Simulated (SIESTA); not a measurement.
## ZrSe under changes of volume

One of the cells (20.111 Å³/atom); the others are scaled copies at fixed shape and fractional positions:

```
Zr Se
1.0
     3.57759    0.00000    0.00000
    -1.78879    3.09828    0.00000
     0.00000    0.00000    3.62877
Zr Se
1 1
Direct
  0.00000 0.00000 0.00000
  0.33333 0.66667 0.50000
```

The cell comes from a database or a generator and needn't be the stable form of this composition.

- Program: SIESTA 5.4.2
- Functional: PBEsol
- Potentials or basis: PseudoDojo 0.4 standard (PBEsol files)
- Basis: DZP (energy shift 0.003 Ry; two zetas on semicore shells)
- Grid cutoff: 800 Ry
- Energy shift: 0.003 Ry
- k mesh: 9 × 9 × 7
- Occupations: fermi-dirac, width 0.05 eV
- Spin: no spin polarisation

```csv
volume (Å³/atom),energy over the lowest point (meV/atom),pressure (GPa)
18.905,18.66,7.0
19.307,5.44,3.6
19.709,0.00,0.7
20.111,?,?
20.514,9.32,-4.2
20.916,22.53,-6.3
21.318,40.63,-8.1
```

Question: What does the run at 20.111 Å³/atom give?

Answer: Energy over the lowest point 1.56 meV/atom; pressure -1.9 GPa.

Worked out: A Birch-Murnaghan fit of order 3 (a polynomial in V^(-2/3)) to the other rows has its minimum at 19.81 Å³/atom with B0 = V·E''(V) = 132 GPa and B' = 4.8 at fixed shape and positions, which overstates the stiffness. It gives 1.56 meV/atom at 20.111 Å³/atom, against the run's 1.56, and -dE/dV = -1.9 GPa, against -1.9.

Energies are extrapolated to zero smearing.

Caveats: the basis of atomic orbitals isn't converged, which shifts pressures, moduli and gaps.

Cost: 7 timed runs behind this (PBEsol single point; inputs of 2 atoms) needed 54 to 60 s of wall time each (median 57 s), on one thread of Arm Neoverse V1. Launch command of the longest: `siesta ZrSe.fdf > ZrSe.out 2>&1`. The hosts were shared with other jobs, which can slow a run.
